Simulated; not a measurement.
**Bi: stress in a strained cell**

Aim: deform Bi (equal xx and yy strain of -2 %) and compute stress, forces and field gradients with LAPW, PAW and all-electron datasets made for the crystal.

Method: DFT PBE, scalar-relativistic.

### Step 1. Starting point

Symmetry: C2/m, No. 12, monoclinic system. Conventional cell: a = 6.673 Å, b = 6.111 Å, c = 3.300 Å, α = 90.00°, β = 110.41°, γ = 90.00°. Bi (site symmetry m) has 6 Bi at 3.15 to 3.31 Å as nearest neighbours.

Coordinates:

```
CELL_PARAMETERS angstrom
3.33628 -3.05540 0.00000
3.33628 3.05540 0.00000
-1.15098 0.00000 3.09291
ATOMIC_POSITIONS crystal
Bi 0.25180 0.25180 0.14900
Bi 0.74820 0.74820 0.85100
```

Atoms are numbered in the order of the input: Bi1, Bi2.

### Step 2. After the deformation

Space group C2/m before, C2/m after.

### Step 3. LAPW, all electrons

Contents of input.yaml:

```yaml
crystal:
  lattice:
    - [3.2695544, -2.994292, 0.0]
    - [3.2695544, 2.994292, 0.0]
    - [-1.1279604, 0.0, 3.09291]
  atoms:
    - { symbol: Bi, position: [0.2518, 0.2518, 0.149] }
    - { symbol: Bi, position: [0.7482, 0.7482, 0.851] }
kpoints:
  mp_grid: { grid: [8, 8, 11] }
  band_path:
    path:
      - [0.0, 0.0, 0.0]
      - [-0.4875643446, 0.4875643446, 0.0]
      - [-0.5124356554, -0.4875643446, 0.0]
      - [-0.5, -0.5, 0.0]
      - [0.0, 0.0, 0.0]
      - [-0.5, -0.5, 0.5]
      - [-0.6741055012, -0.3258944988, 0.5]
      - [-0.3258944988, 0.3258944988, 0.5]
      - [0.0, 0.0, 0.5]
    npoints: 5
scf:
  occupations: { method: fermi_dirac, width: 0.05 }
hamiltonian:
  xc: pbe
  pseudopotentials: { kind: all_electron, lapw: { basis_error: 0.00025 } }
output:
  forces: true
  stress: true
  eigenvalues: true
```

The run is started by

```bash
dft run input.yaml --threads 1 --pin off --max-ram 3072MiB --backend cpu --events-out ev --progress --plain --runs-dir out
```

The log of the run, shortened:

```text
LAPW: plane waves up to 7.961 Å⁻¹, error target 2.5e-4 eV per atom; small_component_spin mean_spin; Bi in spheres of 1.549 Å, 37 of its electrons in bands, Dirac shells []
[...]
Pseudopotentials: kind: all_electron
Pseudopotential: Bi, LAPW, valence charge 37, Koelling and Harmon's equation, gaussian nucleus
Functional definition: PBE
[...]
Crystal: 2 atoms, lattice volume = 60.559 Å³
Basis set: ecut = 241.47712104754663 eV, 521 PW (Γ), exchange–correlation at level 2
Bands: 45, of which v1, the nominal top of the filled ones, is band 37 counted from 1 (36 counted from 0)
Symmetry: 4 space group operations
Space group: C2/m (ITA 12), of the structure as read, at distance tolerance 3.9e-5 Å
k-points: 201 of 704
[...]
SCF iter   1: F=—  HF=-1171411.718273 eV  |F-HF|=—  |Δ(HF+E_count)|=         —  Δρ=7.29e-3  dr2=2.49e-2  ethr=3.34e-5  ⟨swp⟩=3.1  Hψ=57345  notcnv=0
[...]
the basis was enlarged: its passes take 103.9 KiB over the memory plan, 1 of 1 planned eigensolver slots
[...]
SCF iter   7: F=-1171411.715761 eV  HF=-1171411.715761 eV  |F-HF|=1.86e-9  |Δ(HF+E_count)|=   1.03e-7  Δρ=3.05e-6  dr2=6.97e-9  ethr=1.11e-10  ⟨swp⟩=3.0  Hψ=26895  notcnv=0
[...]
NSCF: frozen V_eff on 41 k-points
SCF converged after 7 iterations
Free energy (F): -1171411.715761 eV
[...]
E sigma→0 (E₀):  -1171411.711974 eV
Entropy (-TS):   -0.007573 eV (-3.787 meV/atom)
Fermi energy:    16.343099 eV
[...]
--- Forces (eV/Å), atoms counted from 1 ---
  atom   1  Bi    -0.01107864    -0.00000000     0.01379778
  atom   2  Bi     0.01107864     0.00000000    -0.01379778
[...]
--- Stress (GPa, compression-positive) ---
        8.003626       0.000000       0.325159
        0.000000       6.566156      -0.000000
        0.325159      -0.000000       6.463692
  P = ⅓ Tr σ = 7.0112 GPa (70.112 kbar)
--- Band table (eV; the first three rows and the last of 201) ---
[...]
```

Run time: 71 s. Hardware: 1 thread of Intel Xeon Platinum 8488C (Sapphire Rapids), shared host; peak memory 0.95 GiB.

Read from it: pressure 7.01 GPa; no gap; largest force 0.018 eV/Å.

### Step 4. PAW on the default files

Contents of input.yaml:

```yaml
crystal:
  lattice:
    - [3.2695544, -2.994292, 0.0]
    - [3.2695544, 2.994292, 0.0]
    - [-1.1279604, 0.0, 3.09291]
  atoms:
    - { symbol: Bi, position: [0.2518, 0.2518, 0.149] }
    - { symbol: Bi, position: [0.7482, 0.7482, 0.851] }
kpoints:
  mp_grid: { grid: [8, 8, 11] }
scf:
  occupations: { method: fermi_dirac, width: 0.05 }
hamiltonian:
  xc: pbe
  pseudopotentials: { kind: paw }
output:
  forces: true
  stress: true
  eigenvalues: true
  efg: { contact_densities: true }
  write_density: true
  write_potential: true
  elf: true
  volumetric_format: npy
```

The run is started by

```bash
dft run input.yaml --threads 1 --pin off --max-ram 3072MiB --backend cpu --events-out ev --progress --plain --runs-dir out
```

The log of the run, shortened:

```text
Bi: output.efg is read without spin–orbit coupling, which moves field gradients at and beside such atoms by some per cent and up to a factor of two; PAW files take it under magnetization.noncollinear and magnetization.spin_orbit
[...]
Pseudopotentials: kind: paw
Pseudopotential: Bi, paw, valence charge 15, recommended cutoff 420 eV (normal)
Functional definition: PBE
[...]
Crystal: 2 atoms, lattice volume = 60.559 Å³
Basis set: ecut = 420 eV, 1185 PW (Γ), exchange–correlation on 60×60×48 points (8 copies of the dense FFT grid, shifted against one another)
Bands: 19, of which v1, the nominal top of the filled ones, is band 15 counted from 1 (14 counted from 0)
Symmetry: 4 space group operations
Space group: C2/m (ITA 12), of the structure as read, at distance tolerance 3.9e-5 Å
k-points: 201 of 704
[...]
  atom   1  Bi    -0.01137360    -0.00000000     0.01343387
  atom   2  Bi     0.01137360     0.00000000    -0.01343387
[...]
--- Stress (GPa, compression-positive) ---
        7.980203       0.000000       0.322493
        0.000000       6.543259      -0.000000
        0.322493      -0.000000       6.443009
  P = ⅓ Tr σ = 6.9888 GPa (69.888 kbar)
--- PAW observables at the nuclei: V_zz in 10²¹ V/m², potentials from the cell's mean, atoms counted from 1 ---
  atom   1  Bi V_zz =   -12.961281   η = 0.0451   by run symmetry: allowed
            electrostatic potential = -17833.653072 V   contact ρ = 17906392.221131 e/Å³
  atom   2  Bi V_zz =   -12.961281   η = 0.0451   by run symmetry: allowed
            electrostatic potential = -17833.653072 V   contact ρ = 17906392.221131 e/Å³
--- Band table (eV; the first three rows and the last of 201) ---
  k-point 0: bands = ["-11.0181", "-10.9249", "-10.8829", "-10.8774", "-10.7539", "-10.7099", "-10.6890", "-10.6865", "-10.6321", "-10.5104", "-1.7390", "3.3178", "8.7496", "8.9791", "14.7652", "15.8487", "16.1198", "16.4309", "16.6441"]
[...]
```

It took 12 s on 1 thread of Intel Xeon Platinum 8488C (Sapphire Rapids), shared host; peak memory 0.54 GiB.

Result: pressure 6.99 GPa; no gap; largest force 0.018 eV/Å; Vzz Bi1 -12.96 (η = 0.05) (10²¹ V/m²).

The fields are shown in the conventional cell of this run's space group, carried over from its grid by interpolation.

Density in a lattice plane of the grid's cell (edges 6.54 and 3.29 Å, at 0.000 of the third edge), which holds Bi.

Ten even steps from '0' (0.06 e/Å³) to '9' (7.51 e/Å³):
```
000122210000000148996200
000000000000000269974100
000000000000000256641000
000000000000000122210000
000000000000000000000000
000001222100000000000000
000014665200000000000000
000147996200000000000000
000269984100000001222100
000246641000000014664200
```
Columns run along the first of these edges and rows up along the second, over one cell in 24 and 10 even steps from the bottom left corner. Atoms in the plane (fractional): Bi at (0.25, 0.15), Bi at (0.75, 0.85).

ELF in the same plane.

Values, 6 rows by 12 columns:
```
0.40 0.39 0.43 0.41 0.38 0.21 0.27 0.45 0.20 0.28 0.25 0.41
0.22 0.26 0.33 0.34 0.31 0.26 0.34 0.45 0.34 0.29 0.44 0.39
0.10 0.20 0.38 0.41 0.42 0.40 0.33 0.40 0.42 0.41 0.38 0.20
0.22 0.39 0.44 0.29 0.34 0.45 0.34 0.26 0.31 0.34 0.33 0.26
0.40 0.41 0.25 0.28 0.20 0.45 0.27 0.21 0.38 0.41 0.43 0.39
0.46 0.42 0.28 0.18 0.44 0.39 0.17 0.39 0.44 0.18 0.28 0.42
```
Columns run along the first of these edges and rows up along the second, over one cell in 12 and 6 even steps from the bottom left corner. Atoms in the plane (fractional): Bi at (0.25, 0.15), Bi at (0.75, 0.85).

Both are smooth fields of the valence electrons: close to the nuclei they are not physical.

Maxima of ELF outside the ion cores: 0.46 on the Bi–Bi line, 1.5 Å from Bi.

### Step 5. Datasets made for this crystal

Changes to input.yaml since step 4:

```diff
@@ -14,3 +14,3 @@
   xc: pbe
-  pseudopotentials: { kind: paw }
+  pseudopotentials: { kind: all_electron, datasets: crystal }
 output:
@@ -20,5 +20 @@
   efg: { contact_densities: true }
-  write_density: true
-  write_potential: true
-  elf: true
-  volumetric_format: npy
```

The run is started by

```bash
dft run input.yaml --threads 1 --pin off --max-ram 3072MiB --backend cpu --events-out ev --progress --plain --runs-dir out
```

The log of the run, shortened:

```text
[...]
Bi: output.efg is read without spin–orbit coupling, which moves field gradients at and beside such atoms by some per cent and up to a factor of two; PAW files take it under magnetization.noncollinear and magnetization.spin_orbit
[...]
Pseudopotentials: kind: all_electron
Pseudopotential: Bi, paw, valence charge 15, recommended cutoff 260 eV (normal), Koelling and Harmon's equation, gaussian nucleus
Functional definition: PBE
[...]
Crystal: 2 atoms, lattice volume = 60.559 Å³
Basis set: ecut = 260 eV, 573 PW (Γ), exchange–correlation on 48×48×36 points (8 copies of the dense FFT grid, shifted against one another)
Bands: 19, of which v1, the nominal top of the filled ones, is band 15 counted from 1 (14 counted from 0)
Symmetry: 4 space group operations
Space group: C2/m (ITA 12), of the structure as read, at distance tolerance 3.9e-5 Å
k-points: 201 of 704
[...]
  atom   1  Bi    -0.01110246    -0.00000000     0.01379413
  atom   2  Bi     0.01110246     0.00000000    -0.01379413
[...]
--- Stress (GPa, compression-positive) ---
        8.003767       0.000000       0.325277
        0.000000       6.566392      -0.000000
        0.325277      -0.000000       6.463810
  P = ⅓ Tr σ = 7.0113 GPa (70.113 kbar)
--- PAW observables at the nuclei: V_zz in 10²¹ V/m², potentials from the cell's mean, atoms counted from 1 ---
  atom   1  Bi V_zz =   -12.997414   η = 0.0457   by run symmetry: allowed
            electrostatic potential = -17833.562184 V   contact ρ = 17893894.641200 e/Å³
  atom   2  Bi V_zz =   -12.997414   η = 0.0457   by run symmetry: allowed
            electrostatic potential = -17833.562184 V   contact ρ = 17893894.641200 e/Å³
--- Band table (eV; the first three rows and the last of 201) ---
  k-point 0: bands = ["-6.7892", "-6.6947", "-6.6536", "-6.6471", "-6.5229", "-6.4814", "-6.4581", "-6.4579", "-6.4030", "-6.2818", "2.4938", "7.5506", "12.9827", "13.2110", "18.9994", "20.0805", "20.3522"]
[...]
```

It took 17 s on 1 thread of Intel Xeon Platinum 8488C (Sapphire Rapids), shared host; peak memory 0.68 GiB.

Result: pressure 7.01 GPa; no gap; largest force 0.018 eV/Å; Vzz Bi1 -13.00 (η = 0.05) (10²¹ V/m²).

### Step 6. Side by side

Stress (GPa, compression positive):

```
          method    xx    yy    zz    yz    xz    xy
            LAPW  8.00  6.57  6.46  0.00  0.33  0.00
             PAW  7.98  6.54  6.44  0.00  0.32  0.00
crystal datasets  8.00  6.57  6.46  0.00  0.33  0.00
```

Forces (eV/Å):

```
atom  LAPW x  LAPW y  LAPW z   PAW x  PAW y   PAW z  crystal datasets x  crystal datasets y  crystal datasets z
 Bi1  -0.011   0.000   0.014  -0.011  0.000   0.013              -0.011               0.000               0.014
 Bi2   0.011   0.000  -0.014   0.011  0.000  -0.013               0.011               0.000              -0.014
```

```
          method  pressure (GPa)  largest force (eV/Å)  Vzz Bi1 (10²¹ V/m²)  SCF cycles, all passes
            LAPW            7.01                 0.018                    –                       7
             PAW            6.99                 0.018               -12.96                       6
crystal datasets            7.01                 0.018               -13.00                       8
```

### Step 7. Results

| quantity | value |
| --- | --- |
| pressure | LAPW 7.01, PAW 6.99, crystal datasets 7.01 GPa |
| largest shear or deviatoric stress (LAPW) | 0.99 GPa |

What this shows: The largest part of the stress beyond the pressure is 0.99 GPa in size, in the xx component; the atoms are carried along and not relaxed. No run of the undeformed cell stands beside it, so the pressure holds what the given cell had before the change. PAW: stress within 0.02 GPa of LAPW. Crystal datasets: stress within 0.01 GPa of LAPW. Spin-orbit coupling is left out, though the cell holds Bi; in elements this heavy it can shift bands and gaps by tenths of an eV.
